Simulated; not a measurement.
**Excited configurations of As²⁺**

Aim: excitation energies and quantum defects of the outer electron of As²⁺, by total-energy differences.

Program: a radial shooting solver on a logarithmic mesh, Libxc functionals. Level of theory: Dirac Kohn-Sham, PBE, spin-unpolarised, spherical densities, point nucleus; open shells fill j = l - 1/2 first. These are calculated values, not measurements, unless marked.

### Step 1. The system

```
element       : arsenic (Z = 33)
charge        : +2
electrons     : 31
configuration : [Ar] 3d10 4s2 4p1
```

### Step 2. Ground configuration: [Ar] 3d10 4s2 4p1

The run's settings:

```text
Z 33
configuration [Ar] 3d10 4s2 4p1
relativity Dirac
functional pbe,pbe
spin unpolarised
j_filling energy
nucleus point
c 137.035999084
```

### Step 3. The ion: [Ar] 3d10 4s2

Settings, as their differences from step 2:

```diff
@@ -1,3 +1,3 @@
 Z 33
-configuration [Ar] 3d10 4s2 4p1
+configuration [Ar] 3d10 4s2
 relativity Dirac
```

### Step 4. Outer electron in 4d: [Ar] 3d10 4s2 4d1

Settings, as their differences from step 3:

```diff
@@ -1,3 +1,3 @@
 Z 33
-configuration [Ar] 3d10 4s2
+configuration [Ar] 3d10 4s2 4d1
 relativity Dirac
```

### Step 5. Outer electron in 4f: [Ar] 3d10 4s2 4f1

Settings, as their differences from step 4:

```diff
@@ -1,3 +1,3 @@
 Z 33
-configuration [Ar] 3d10 4s2 4d1
+configuration [Ar] 3d10 4s2 4f1
 relativity Dirac
```

### Step 6. Outer electron in 5s: [Ar] 3d10 4s2 5s1

Settings, as their differences from step 5:

```diff
@@ -1,3 +1,3 @@
 Z 33
-configuration [Ar] 3d10 4s2 4f1
+configuration [Ar] 3d10 4s2 5s1
 relativity Dirac
```

### Step 7. Outer electron in 5f: [Ar] 3d10 4s2 5f1

Settings, as their differences from step 6:

```diff
@@ -1,3 +1,3 @@
 Z 33
-configuration [Ar] 3d10 4s2 5s1
+configuration [Ar] 3d10 4s2 5f1
 relativity Dirac
```

### Step 8. Outer electron in 6p: [Ar] 3d10 4s2 6p1

Settings, as their differences from step 7:

```diff
@@ -1,3 +1,3 @@
 Z 33
-configuration [Ar] 3d10 4s2 5f1
+configuration [Ar] 3d10 4s2 6p1
 relativity Dirac
```

### Step 9. Outer electron in 6d: [Ar] 3d10 4s2 6d1

Settings, as their differences from step 8:

```diff
@@ -1,3 +1,3 @@
 Z 33
-configuration [Ar] 3d10 4s2 6p1
+configuration [Ar] 3d10 4s2 6d1
 relativity Dirac
```

### Step 10. Outer electron in 6f: [Ar] 3d10 4s2 6f1

Settings, as their differences from step 9:

```diff
@@ -1,3 +1,3 @@
 Z 33
-configuration [Ar] 3d10 4s2 6d1
+configuration [Ar] 3d10 4s2 6f1
 relativity Dirac
```

### Step 11. Outer electron in 7s: [Ar] 3d10 4s2 7s1

Settings, as their differences from step 10:

```diff
@@ -1,3 +1,3 @@
 Z 33
-configuration [Ar] 3d10 4s2 6f1
+configuration [Ar] 3d10 4s2 7s1
 relativity Dirac
```

### Step 12. Outer electron in 7p: [Ar] 3d10 4s2 7p1

Settings, as their differences from step 11:

```diff
@@ -1,3 +1,3 @@
 Z 33
-configuration [Ar] 3d10 4s2 7s1
+configuration [Ar] 3d10 4s2 7p1
 relativity Dirac
```

Q: Predict the outcome of this session. Wanted: for each run, outer orbital; excitation; binding; n*; quantum defect; <r>.

As calculated:

| outer orbital | excitation (eV) | binding (eV) | n* | quantum defect | <r> (bohr) |
| --- | --- | --- | --- | --- | --- |
| 4d | 13.324 | 14.652 | 2.891 | 1.109 | 3.268 |
| 4f | 20.049 | 7.927 | 3.930 | 0.070 | 5.678 |
| 5s | 12.827 | 15.149 | 2.843 | 2.157 | 4.167 |
| 5f | 22.660 | 5.316 | 4.799 | 0.201 | 9.734 |
| 6p | 20.737 | 7.239 | 4.113 | 1.887 | 8.406 |
| 6d | 22.669 | 5.306 | 4.804 | 1.196 | 10.90 |
| 6f | 24.225 | 3.750 | 5.714 | 0.286 | 14.79 |
| 7s | 22.570 | 5.405 | 4.760 | 2.240 | 11.65 |
| 7p | 23.206 | 4.770 | 5.067 | 1.933 | 12.91 |

What this shows: Binding is E(ion) − E, and n* = 3/√(2·binding) in atomic units. The Δ-SCF energy to the ion that was run is 27.976 eV (NIST's first ionisation energy, to the ion's ground state: 28.35 eV, measured). Mean quantum defects: d 1.15, f 0.19, s 2.20, p 1.91. They fall with l, since high-l orbitals stay out of the core. Self-interaction in the functional shifts them, so they are the method's values and not measured ones. Spin polarisation and multiplet splitting are left out, so open shells lie too high by an amount that depends on their filling.

**Sources of the measured values.**

From NIST: ionisation energy of As²⁺ 28.349 ± 0.012 eV.

Time and hardware: 11 timed runs behind this took 0.11 to 0.14 s of wall time each (median 0.13 s), on one thread (processor not recorded).
